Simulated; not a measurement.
# NaHF2: response to strain

Aim: deform NaHF2 (zz strain of -2 %) and compute stress, forces and field gradients with LAPW, PAW and all-electron datasets made for the crystal.

Computed with an electronic-structure code (DFT LDA, scalar-relativistic, unless a step's input says otherwise).

### 1 The system as given

It takes space group R-3m (No. 166, trigonal). The conventional cell has a = 3.457 Å, b = 3.457 Å, c = 13.917 Å, α = 90.00°, β = 90.00°, γ = 120.00°. Na (site symmetry -3m) has 6 F at 2.26 Å in its first shell of neighbours. Around H (site symmetry -3m) lie 2 F at 1.25 Å. Around F (site symmetry 3m) lie 1 H at 1.25 Å.

Coordinates:

```
Na H F
1.0
     1.72845    0.99792    4.63887
    -1.72845    0.99792    4.63887
     0.00000   -1.99584    4.63887
Na H F
1 1 2
Cartesian
  0.0000 0.0000 0.0000
  0.0000 0.0000 6.9583
  0.0000 0.0000 5.7058
  0.0000 0.0000 8.2108
```

Atoms are numbered in the order of the input: Na1, H2, F3, F4.

### 2 The deformed structure

Space group R-3m before, R-3m after.

### 3 LAPW, all electrons

File input.yaml:

```yaml
crystal:
  lattice:
    - [1.7284452171, 0.9979183114, 4.5460932848]
    - [-1.7284452171, 0.9979183114, 4.5460932848]
    - [0.0, -1.9958366228, 4.5460932848]
  atoms:
    - { symbol: Na, position: [0.0, 0.0, 0.0] }
    - { symbol: H, position: [0.5, 0.5, 0.5] }
    - { symbol: F, position: [0.41, 0.41, 0.41] }
    - { symbol: F, position: [0.59, 0.59, 0.59] }
kpoints:
  mp_grid: { grid: [10, 10, 10] }
  band_path:
    path:
      - [0.0, 0.0, 0.0]
      - [0.5, 0.5, 0.5]
      - [0.8012098939, 0.1987901061, 0.5]
      - [0.5, -0.1987901061, 0.1987901061]
      - [0.5, 0.0, 0.0]
      - [0.0, 0.0, 0.0]
      - [0.349395053, -0.349395053, 0.0]
      - [0.650604947, 0.0, 0.349395053]
      - [0.5, 0.0, 0.5]
    npoints: 5
scf:
  occupations: { method: fermi_dirac, width: 0.02 }
hamiltonian:
  xc: lda
  pseudopotentials: { kind: all_electron, lapw: { basis_error: 0.001 } }
output:
  forces: true
  stress: true
  eigenvalues: true
```

The run is started by

```console
$ dft run input.yaml --threads 1 --pin off --max-ram 4096MiB --backend cpu --events-out ev --progress --plain --runs-dir out
```

The log of the run, shortened:

```text
LAPW: plane waves up to 12.138 Å⁻¹, error target 1.0e-3 eV per atom; small_component_spin mean_spin; H in spheres of 0.431 Å, 1 of its electrons in bands, Dirac shells []; F in spheres of 0.797 Å, 9 of its electrons in bands, Dirac shells []; Na in spheres of 0.824 Å, 9 of its electrons [...]
Pseudopotentials: kind: all_electron
Pseudopotential: Na, LAPW, valence charge 9, Koelling and Harmon's equation, gaussian nucleus
Pseudopotential: H, LAPW, valence charge 1, Koelling and Harmon's equation, gaussian nucleus
Pseudopotential: F, LAPW, valence charge 9, Koelling and Harmon's equation, gaussian nucleus
Functional definition: SPW92
[...]
Crystal: 4 atoms, lattice volume = 47.048 Å³
Basis set: ecut = 561.3181133597453 eV, 1451 PW (Γ), FFT grids on a1−a3, a2−a3, a3, exchange–correlation at level 2
Bands: 18, of which v1, the nominal top of the filled ones, is band 14 counted from 1 (13 counted from 0)
Symmetry: 12 space group operations
Space group: R-3m (ITA 166), of the structure as read, at distance tolerance 3.6e-5 Å
k-points: 116 of 1000
[...]
SCF iter   1: F=—  HF=-9829.060037 eV  |F-HF|=—  |Δ(HF+E_count)|=         —  Δρ=6.88e-2  dr2=2.57e0  ethr=9.18e-3  ⟨swp⟩=2.0  Hψ=13762  notcnv=0
[...]
the basis was enlarged: its passes take 1.1 MiB over the memory plan, 1 of 1 planned eigensolver slots
[...]
SCF iter   8: F=-9827.764888 eV  HF=-9827.764888 eV  |F-HF|=2.27e-10  |Δ(HF+E_count)|=   1.41e-7  Δρ=8.86e-7  dr2=1.95e-10  ethr=1.03e-9  ⟨swp⟩=3.0  Hψ=6165  notcnv=0
[...]
NSCF: frozen V_eff on 41 k-points
SCF converged after 8 iterations
Free energy (F): -9827.764888 eV
[...]
E sigma→0 (E₀):  -9827.764888 eV
Fermi energy:    1.155121 eV
[...]
--- Forces (eV/Å), atoms counted from 1 ---
  atom   1  Na     0.00000000     0.00000000     0.00000000
  atom   2  H      0.00000000     0.00000000     0.00000000
  atom   3  F      0.00000000    -0.00000000     1.90643988
  atom   4  F      0.00000000     0.00000000    -1.90643988
[...]
--- Stress (GPa, compression-positive) ---
       -1.037685       0.000000       0.000000
        0.000000      -1.037685      -0.000000
        0.000000      -0.000000     -14.819920
  P = ⅓ Tr σ = -5.6318 GPa (-56.318 kbar)
--- Band table (eV; the first three rows and the last of 116) ---
  k-point 0: bands = ["-648.5878", "-648.5878", "-47.6316", "-21.8544", "-21.1570", "-20.1166", "-20.1166", "-19.8491", "-6.6237", "-2.4574", "-2.4574", "-2.4460", "-2.4460", "-2.3557", "4.3595", "10.9111", "12.4961", "13.6004"]
[...]
```

Run time: 64 s. Hardware: 1 thread of Arm Neoverse V2, shared host; peak memory 0.91 GiB.

Result: pressure -5.63 GPa; gap 6.46 eV, indirect from T to Γ; largest force 1.906 eV/Å.

### 4 PAW on the default files

File input.yaml:

```yaml
crystal:
  lattice:
    - [1.7284452171, 0.9979183114, 4.5460932848]
    - [-1.7284452171, 0.9979183114, 4.5460932848]
    - [0.0, -1.9958366228, 4.5460932848]
  atoms:
    - { symbol: Na, position: [0.0, 0.0, 0.0] }
    - { symbol: H, position: [0.5, 0.5, 0.5] }
    - { symbol: F, position: [0.41, 0.41, 0.41] }
    - { symbol: F, position: [0.59, 0.59, 0.59] }
kpoints:
  mp_grid: { grid: [10, 10, 10] }
scf:
  occupations: { method: fermi_dirac, width: 0.02 }
hamiltonian:
  xc: lda
  pseudopotentials: { kind: paw }
output:
  forces: true
  stress: true
  eigenvalues: true
  efg: { contact_densities: true }
```

The run is started by

```console
$ dft run input.yaml --threads 1 --pin off --max-ram 4096MiB --backend cpu --events-out ev --progress --plain --runs-dir out
```

The log of the run:

```text
basis.fft_grid_basis auto: the FFT boxes are laid along the combinations [[1, 0, -1], [0, 1, -1], [0, 0, 1]] of the cell's own vectors, 3.457, 3.457 and 4.965 Å long. The dense box has 24×24×36 points. Along the cell's own vectors, as sized, it would have 36×36×36, 2.25 times as many. Of the 12 symmetry operations that the crystal satisfies within crystal.symmetry.tolerance (time reversal apart; of a slab, those that keep its plane) the dense box along the cell's own vectors carries 12, and the one as laid loses 8 of those. basis.fft_grid_basis: typed keeps the cell's own vectors: state it where this run's energies or levels are differenced outside the engine with another run's, or held beside a run that keeps those vectors.
Engine: dft
Pseudopotentials: kind: paw
Pseudopotential: Na, paw, valence charge 9, recommended cutoff 420 eV (normal)
Pseudopotential: H, paw, valence charge 1, recommended cutoff 420 eV (normal)
Pseudopotential: F, paw, valence charge 7, recommended cutoff 420 eV (normal)
[... 1 set-up line as earlier in the session ...]
  exchange = slater_x
  correlation = pw_c
Crystal: 4 atoms, lattice volume = 47.048 Å³
Basis set: ecut = 420 eV, 933 PW (Γ), FFT grids on a1−a3, a2−a3, a3
Bands: 16, of which v1, the nominal top of the filled ones, is band 12 counted from 1 (11 counted from 0)
[... 2 set-up lines as earlier in the session ...]
k-points: 116 of 1000
Non-local potential: Na, projectors of the file, l = 0: 3, l = 1: 2, l = 2: 1
Non-local potential: H, projectors of the file, l = 0: 2, l = 1: 1
Non-local potential: F, projectors of the file, l = 0: 2, l = 1: 2, l = 2: 1
PAW form: soft (Blöchl's): semilocal exchange-correlation on the pseudo side does not see the compensation charge
PAW frozen core: Na, regenerated for the run's functional, and the local potential with it (the file was generated under x = pbe(κ = 0.804, μ = 0.2195149727645171), c = pbe(β = 0.06672455060314922))
PAW frozen core: F, regenerated for the run's functional, and the local potential with it (the file was generated under x = pbe(κ = 0.804, μ = 0.2195149727645171), c = pbe(β = 0.06672455060314922))
PAW one-centre angular grid: Na, 110 points (default); XC on 64 Gauss nodes
PAW one-centre angular grid: H, 110 points (default); XC on 64 Gauss nodes
PAW one-centre angular grid: F, 110 points (default); XC on 64 Gauss nodes
Initial density: superposition of atomic densities (neutral atoms: chi_scale 0, normalization atom), corrected by the library's trained network
Initial wavefunctions: pseudopotential atomic-orbital guess
Functional: x = slater, c = lda
SCF iter   1: F=—  HF=-3073.128535 eV  |F-HF|=—  |Δ(HF+E_count)|=         —  Δρ=1.56e-2  dr2=7.82e-2  ethr=1.77e-3  ⟨swp⟩=6.0  Hψ=8799  notcnv=0
preconditioner: auto → none  [insulator: Δε(μ)=6.253 eV  Ē_g=21.565 eV  σ=0.020 eV  W_gap=1.00  n_scr=14 (ndim 8)  ℏωp=25.4 eV  f_vac=0.258  D(μ)=0.00/eV (n_scr^D=0)  ε∞_Penn≈2.4]
SCF iter   2: F=—  HF=-3073.105180 eV  |F-HF|=—  |Δ(HF+E_count)|=   2.34e-2  Δρ=7.25e-3  dr2=1.10e-2  ethr=3.26e-4  ⟨swp⟩=2.4  Hψ=4341  notcnv=0
SCF iter   3: F=—  HF=-3073.101514 eV  |F-HF|=—  |Δ(HF+E_count)|=   3.67e-3  Δρ=1.35e-3  dr2=5.19e-4  ethr=4.60e-5  ⟨swp⟩=2.1  Hψ=3145  notcnv=0
SCF iter   4: F=—  HF=-3073.101348 eV  |F-HF|=—  |Δ(HF+E_count)|=   1.66e-4  Δρ=3.94e-4  dr2=2.83e-5  ethr=2.16e-6  ⟨swp⟩=2.1  Hψ=3077  notcnv=0
SCF iter   5: F=—  HF=-3073.101340 eV  |F-HF|=—  |Δ(HF+E_count)|=   8.21e-6  Δρ=3.21e-5  dr2=1.46e-7  ethr=1.18e-7  ⟨swp⟩=2.0  Hψ=3132  notcnv=0
SCF iter   6: F=-3073.101340 eV  HF=-3073.101340 eV  |F-HF|=6.32e-10  |Δ(HF+E_count)|=   3.91e-8  Δρ=3.40e-6  dr2=1.30e-9  ethr=4.17e-10  ⟨swp⟩=4.7  Hψ=6611  notcnv=0
SCF 1 converged in 6 iterations: F = -3073.101340 eV  dr2 = 1.30e-9
SCF converged after 6 iterations
Free energy (F): -3073.101340 eV
Harris-Foulkes:  -3073.101340 eV  (|F-HF|=6.32e-10)
Internal energy: -3073.101340 eV  (E = F + TS)
E sigma→0 (E₀):  -3073.101340 eV
Fermi energy:    1.261330 eV
--- Per-component energies (eV) ---
  E_band       = -338.945754
  E_kinetic    = 542.703061
  E_local      = -2690.046298  (includes V_loc(G=0)·N_el)
  E_nonlocal   = 269.410201
  E_hartree    = 988.040029
  E_xc         = -202.512949
  E_vxc        = -262.515984  (∫ρ·V_xc dr)
  E_paw        = -619.932871  (= ΣΔE_a)
  E_vpaw       = -174.579913  (= ΣTr[D̂ρ^β])
  E_aug_tail   = 0.003089  (compensation charges beyond the density's cutoff)
  E_ewald      = -1361.132994
  E_core_change = 0.367393  (= ΣΔE_core)
  E_smearing   = -0.000000  (= −TS)
  E_closure    = -0.000000  (closes the sum)
  Σ components = -3073.101340   (vs F -3073.101340, Δ=0.00e0)
--- Forces (eV/Å), atoms counted from 1 ---
  atom   1  Na    -0.00000000     0.00000000     0.00000000
  atom   2  H      0.00000000    -0.00000000    -0.00000000
  atom   3  F      0.00000000     0.00000000     1.91998169
  atom   4  F     -0.00000000    -0.00000000    -1.91998169
  max |Σ_I F_I| component: 3.47e-18 eV/Å
--- Stress (GPa, compression-positive) ---
       -1.071054       0.000000       0.000000
        0.000000      -1.071054      -0.000000
        0.000000      -0.000000     -14.950976
  P = ⅓ Tr σ = -5.6977 GPa (-56.977 kbar)
--- PAW observables at the nuclei: V_zz in 10²¹ V/m², potentials from the cell's mean, atoms counted from 1 ---
  atom   1  Na V_zz =    +0.865698   η = 0.0000   by run symmetry: allowed
            electrostatic potential = -974.266261 V   contact ρ = 5836.471162 e/Å³
  atom   2  H  V_zz =    +0.092721   η = 0.0000   by run symmetry: allowed
            electrostatic potential = -31.442115 V   contact ρ = 1.794764 e/Å³
  atom   3  F  V_zz =   +11.168890   η = 0.0000   by run symmetry: allowed
            electrostatic potential = -731.861248 V   contact ρ = 3084.373945 e/Å³
  atom   4  F  V_zz =   +11.168890   η = 0.0000   by run symmetry: allowed
            electrostatic potential = -731.861248 V   contact ρ = 3084.373945 e/Å³
--- Band table (eV; the first three rows and the last of 116) ---
  k-point 0: bands = ["-47.5232", "-21.7547", "-21.0544", "-20.0132", "-20.0132", "-19.7474", "-6.5220", "-2.3545", "-2.3545", "-2.3434", "-2.3434", "-2.2556", "4.4700", "11.0229", "12.5954", "13.7046"]
  k-point 1: bands = ["-47.5226", "-21.7647", "-21.0350", "-20.0153", "-19.9947", "-19.7703", "-6.4839", "-2.5482", "-2.3924", "-2.3635", "-2.3586", "-2.1954", "4.7376", "11.1416", "12.6824", "13.5327"]
  k-point 2: bands = ["-47.5212", "-21.7898", "-20.9802", "-20.0209", "-19.9520", "-19.8295", "-6.3820", "-2.9010", "-2.5003", "-2.4004", "-2.3850", "-2.1813", "5.4509", "11.4119", "12.7711", "13.1416"]
  k-point 115: bands = ["-47.5231", "-21.7099", "-21.0155", "-20.0132", "-20.0132", "-19.8790", "-5.8112", "-3.3127", "-2.6766", "-2.6766", "-2.0009", "-2.0009", "6.2077", "7.9964", "12.1403", "17.0357"]
```

Wall time 3.9 s (1 thread of Arm Neoverse V2, shared host); peak memory 0.35 GiB.

Read from it: pressure -5.70 GPa; gap on the k mesh 6.47 eV; largest force 1.920 eV/Å; Vzz Na1 0.87 (η = 0.00), H2 0.09 (η = 0.00), F3 11.17 (η = 0.00) (10²¹ V/m²).

### 5 All-electron PAW on datasets made for the crystal

Edit input.yaml of step 4 so:

```diff
@@ -16,3 +16,3 @@
   xc: lda
-  pseudopotentials: { kind: paw }
+  pseudopotentials: { kind: all_electron, datasets: crystal }
 output:
```

The run is started by

```console
$ dft run input.yaml --threads 1 --pin off --max-ram 4096MiB --backend cpu --events-out ev --progress --plain --runs-dir out
```

The log of the run:

```text
basis.fft_grid_basis auto: the FFT boxes are laid along the combinations [[1, 0, -1], [0, 1, -1], [0, 0, 1]] of the cell's own vectors, 3.457, 3.457 and 4.965 Å long. The dense box has 30×30×45 points. Along the cell's own vectors, as sized, it would have 45×45×45, 2.25 times as many. Of the 12 symmetry operations that the crystal satisfies within crystal.symmetry.tolerance (time reversal apart; of a slab, those that keep its plane) the dense box along the cell's own vectors carries 12, and the one as laid loses 8 of those. basis.fft_grid_basis: typed keeps the cell's own vectors: state it where this run's energies or levels are differenced outside the engine with another run's, or held beside a run that keeps those vectors.
hamiltonian.pseudopotentials.datasets: crystal makes datasets for this crystal and solves the spheres of its atoms anew in each pass: cutoff 680.0 eV, the density's 2720.0 eV; for an error of 0.50 meV an atom under PBE, 2.0 meV for the cell; an energy difference from a run of another recipe may be off by several times the error for the cell, under r2SCAN by more, where some 0.1 meV an atom stays at smaller errors; H in spheres of 0.450 Å, 1 of its electrons in bands; F in spheres of 0.773 Å, 7 of its electrons in bands; Na in spheres of 1.122 Å, 9 of its electrons in bands
[... 2 set-up lines as earlier in the session ...]
Pseudopotential: Na, paw, valence charge 9, recommended cutoff 680 eV (normal), Koelling and Harmon's equation, gaussian nucleus
Pseudopotential: H, paw, valence charge 1, recommended cutoff 680 eV (normal), Koelling and Harmon's equation, gaussian nucleus
Pseudopotential: F, paw, valence charge 7, recommended cutoff 680 eV (normal), Koelling and Harmon's equation, gaussian nucleus
[... 3 set-up lines as earlier in the session ...]
Crystal: 4 atoms, lattice volume = 47.048 Å³
Basis set: ecut = 680 eV, 1921 PW (Γ), FFT grids on a1−a3, a2−a3, a3
Bands: 16, of which v1, the nominal top of the filled ones, is band 12 counted from 1 (11 counted from 0)
[... 2 set-up lines as earlier in the session ...]
k-points: 116 of 1000
Non-local potential: Na, projectors of the file, l = 0: 2, l = 1: 2
Non-local potential: H, projectors of the file, l = 0: 1, l = 1: 1
Non-local potential: F, projectors of the file, l = 0: 1, l = 1: 2
[... 1 set-up line as earlier in the session ...]
PAW one-centre angular grid: Na, 110 points (default); XC on its mesh's 1951 points in the sphere
PAW one-centre angular grid: H, 110 points (default); XC on its mesh's 1893 points in the sphere
PAW one-centre angular grid: F, 110 points (default); XC on its mesh's 1843 points in the sphere
Initial density: superposition of atomic densities (neutral atoms: chi_scale 0, normalization atom)
[... 2 set-up lines as earlier in the session ...]
iter 1 solved again at ethr=1.57e-2 eV; its pass at ethr=1.00e-1 eV (dr2=3.78e0 eV) is discarded
SCF iter   1: F=—  HF=-9828.970175 eV  |F-HF|=—  |Δ(HF+E_count)|=         —  Δρ=9.26e-2  dr2=3.71e0  ethr=1.57e-2  ⟨swp⟩=2.5  Hψ=10101  notcnv=0
preconditioner: auto → none  [insulator: Δε(μ)=8.276 eV  Ē_g=22.607 eV  σ=0.020 eV  W_gap=1.00  n_scr=14 (ndim 8)  ℏωp=25.4 eV  f_vac=0.041  D(μ)=0.00/eV (n_scr^D=0)  ε∞_Penn≈2.3]
SCF iter   2: F=—  HF=-9827.966340 eV  |F-HF|=—  |Δ(HF+E_count)|=    1.00e0  Δρ=6.22e-2  dr2=6.90e-1  ethr=1.54e-2  ⟨swp⟩=3.3  Hψ=4936  notcnv=0  defer=10
iter 3 solved again at ethr=2.21e-4 eV; its pass at ethr=2.87e-3 eV (dr2=5.31e-2 eV) is discarded
SCF iter   3: F=—  HF=-9827.776251 eV  |F-HF|=—  |Δ(HF+E_count)|=   1.90e-1  Δρ=1.40e-2  dr2=5.28e-2  ethr=2.21e-4  ⟨swp⟩=2.4  Hψ=9366  notcnv=0  defer=12
SCF iter   4: F=—  HF=-9827.765675 eV  |F-HF|=—  |Δ(HF+E_count)|=   1.06e-2  Δρ=1.38e-3  dr2=5.89e-4  ethr=2.20e-4  ⟨swp⟩=2.2  Hψ=3734  notcnv=0  defer=11
SCF iter   5: F=—  HF=-9827.766742 eV  |F-HF|=—  |Δ(HF+E_count)|=   1.07e-3  Δρ=5.21e-4  dr2=6.20e-5  ethr=2.45e-6  ⟨swp⟩=4.1  Hψ=6277  notcnv=0  defer=13
SCF iter   6: F=—  HF=-9827.766733 eV  |F-HF|=—  |Δ(HF+E_count)|=   8.95e-6  Δρ=1.57e-4  dr2=2.69e-6  ethr=2.58e-7  ⟨swp⟩=3.0  Hψ=3697  notcnv=0  defer=2
SCF iter   7: F=—  HF=-9827.766734 eV  |F-HF|=—  |Δ(HF+E_count)|=   1.70e-6  Δρ=1.53e-5  dr2=6.36e-8  ethr=1.12e-8  ⟨swp⟩=2.8  Hψ=3381  notcnv=0  defer=2
SCF iter   8: F=-9827.766734 eV  HF=-9827.766734 eV  |F-HF|=2.87e-9  |Δ(HF+E_count)|=   6.08e-8  Δρ=4.28e-6  dr2=7.42e-9  ethr=2.65e-10  ⟨swp⟩=4.0  Hψ=4578  notcnv=0
SCF 1 converged in 8 iterations: F = -9827.766734 eV  dr2 = 7.42e-9
  Residual-converged pass: ⟨swp⟩=2.3  Hψ=3246  notcnv=0  max |occ|·‖R‖ = 6.7e-6 eV (tolerance 6.7e-6 eV)  dr2=7.40e-9  dr2_onsite=3.75e-9  max |Δocc| = 0.0e0
SCF converged after 8 iterations
Free energy (F): -9827.766734 eV
Harris-Foulkes:  -9827.766734 eV  (|F-HF|=2.87e-9)
Internal energy: -9827.766734 eV  (E = F + TS)
E sigma→0 (E₀):  -9827.766734 eV
Past the cutoff: the bands carry plane waves up to 1.75 times it, of which those up to 1.5 times it add -0.000094 eV an atom, each by itself; the spheres take 0.000129 eV an atom off the energy for waves past 1.75 times it
By the cutoff:   a pressure is off by up to 0.006 GPa (1.2 times the spheres' own share and the shells' term, over an atom's volume, and 0.004 GPa: a bound that held against runs at twice the plane waves)
Past the cutoffs: a stress includes 0.0028 GPa for waves and charges beyond them, in addition to the slope of what the spheres take
In the spheres:  the bands' charges fall short by 6.8e-7 e at most (sound up to 1e-3)
Fermi energy:    1.154983 eV
--- Per-component energies (eV) ---
  The terms above E_closure are by the made datasets' own strengths, without shells solved beside the bands.
--- Forces (eV/Å), atoms counted from 1 ---
  atom   1  Na    -0.00000000     0.00000000     0.00000000
  atom   2  H      0.00000000     0.00000000     0.00000000
  atom   3  F      0.00000000     0.00000000     1.90685604
  atom   4  F     -0.00000000    -0.00000000    -1.90685604
  max |Σ_I F_I| component: 1.16e-18 eV/Å
--- Stress (GPa, compression-positive) ---
       -1.035066       0.000000       0.000000
        0.000000      -1.035066      -0.000000
        0.000000      -0.000000     -14.826804
  P = ⅓ Tr σ = -5.6323 GPa (-56.323 kbar)
--- PAW observables at the nuclei: V_zz in 10²¹ V/m², potentials from the cell's mean, atoms counted from 1 ---
  atom   1  Na V_zz =    +0.879369   η = 0.0000   by run symmetry: allowed
            electrostatic potential = -972.253473 V   contact ρ = 5839.248081 e/Å³
  atom   2  H  V_zz =    -0.018983   η = 0.0000   by run symmetry: allowed
            electrostatic potential = -31.458878 V   contact ρ = 1.804713 e/Å³
  atom   3  F  V_zz =   +11.083242   η = 0.0000   by run symmetry: allowed
            electrostatic potential = -729.817590 V   contact ρ = 3085.359002 e/Å³
  atom   4  F  V_zz =   +11.083242   η = 0.0000   by run symmetry: allowed
            electrostatic potential = -729.817590 V   contact ρ = 3085.359002 e/Å³
--- Band table (eV; the first three rows and the last of 116) ---
  k-point 0: bands = ["-47.6316", "-21.8545", "-21.1570", "-20.1167", "-20.1167", "-19.8491", "-6.6238", "-2.4576", "-2.4576", "-2.4462", "-2.4462", "-2.3558", "4.3595", "10.9111"]
  k-point 1: bands = ["-47.6311", "-21.8646", "-21.1376", "-20.1188", "-20.0981", "-19.8720", "-6.5856", "-2.6509", "-2.4950", "-2.4667", "-2.4614", "-2.2963", "4.6274", "11.0303"]
  k-point 2: bands = ["-47.6296", "-21.8899", "-21.0829", "-20.1243", "-20.0551", "-19.9312", "-6.4837", "-3.0044", "-2.6030", "-2.5035", "-2.4878", "-2.2821", "5.3416", "11.3022"]
  k-point 115: bands = ["-47.6316", "-21.8098", "-21.1185", "-20.1166", "-20.1166", "-19.9801", "-5.9147", "-3.4127", "-2.7807", "-2.7807", "-2.1030", "-2.1030", "6.1049", "7.8809"]
```

Run time: 33 s. Hardware: 1 thread of Arm Neoverse V2, shared host; peak memory 1.1 GiB.

In short: pressure -5.63 GPa; gap on the k mesh 6.46 eV; largest force 1.907 eV/Å; Vzz Na1 0.88 (η = 0.00), H2 -0.02 (η = 0.00), F3 11.08 (η = 0.00) (10²¹ V/m²).

### 6 Side by side

Stress (GPa, compression positive):

```csv
method,xx,yy,zz,yz,xz,xy
LAPW,-1.04,-1.04,-14.82,0.00,0.00,0.00
PAW,-1.07,-1.07,-14.95,0.00,0.00,0.00
crystal datasets,-1.04,-1.04,-14.83,0.00,0.00,0.00
```

Forces (eV/Å):

```csv
atom,LAPW x,LAPW y,LAPW z,PAW x,PAW y,PAW z,crystal datasets x,crystal datasets y,crystal datasets z
Na1,0.000,0.000,0.000,0.000,0.000,0.000,0.000,0.000,0.000
H2,0.000,0.000,0.000,0.000,0.000,0.000,0.000,0.000,0.000
F3,0.000,0.000,1.906,0.000,0.000,1.920,0.000,0.000,1.907
F4,0.000,0.000,-1.906,0.000,0.000,-1.920,0.000,0.000,-1.907
```

| method | pressure (GPa) | gap on the k mesh (eV) | largest force (eV/Å) | Vzz Na1 (10²¹ V/m²) | Vzz H2 (10²¹ V/m²) | Vzz F3 (10²¹ V/m²) | SCF cycles, by the record's count |
| --- | --- | --- | --- | --- | --- | --- | --- |
| LAPW | -5.63 | 6.46 | 1.906 | – | – | – | 8 |
| PAW | -5.70 | 6.47 | 1.920 | 0.87 | 0.09 | 11.17 | 6 |
| crystal datasets | -5.63 | 6.46 | 1.907 | 0.88 | -0.02 | 11.08 | 8 |

### 7 Outcome

```
                                 quantity                                              value
                                 pressure  LAPW -5.63, PAW -5.70, crystal datasets -5.63 GPa
largest shear or deviatoric stress (LAPW)                                           9.19 GPa
```

What this shows: The largest part of the stress beyond the pressure is 9.19 GPa in size, in the zz component; the atoms are carried along and not relaxed. No run of the undeformed cell stands beside it, so pressure and stress hold what the given cell had before the change, as far as its symmetry allows. PAW: stress within 0.14 GPa of LAPW, forces within 14 meV/Å. Crystal datasets: stress within 0.01 GPa of LAPW, forces within 1 meV/Å.
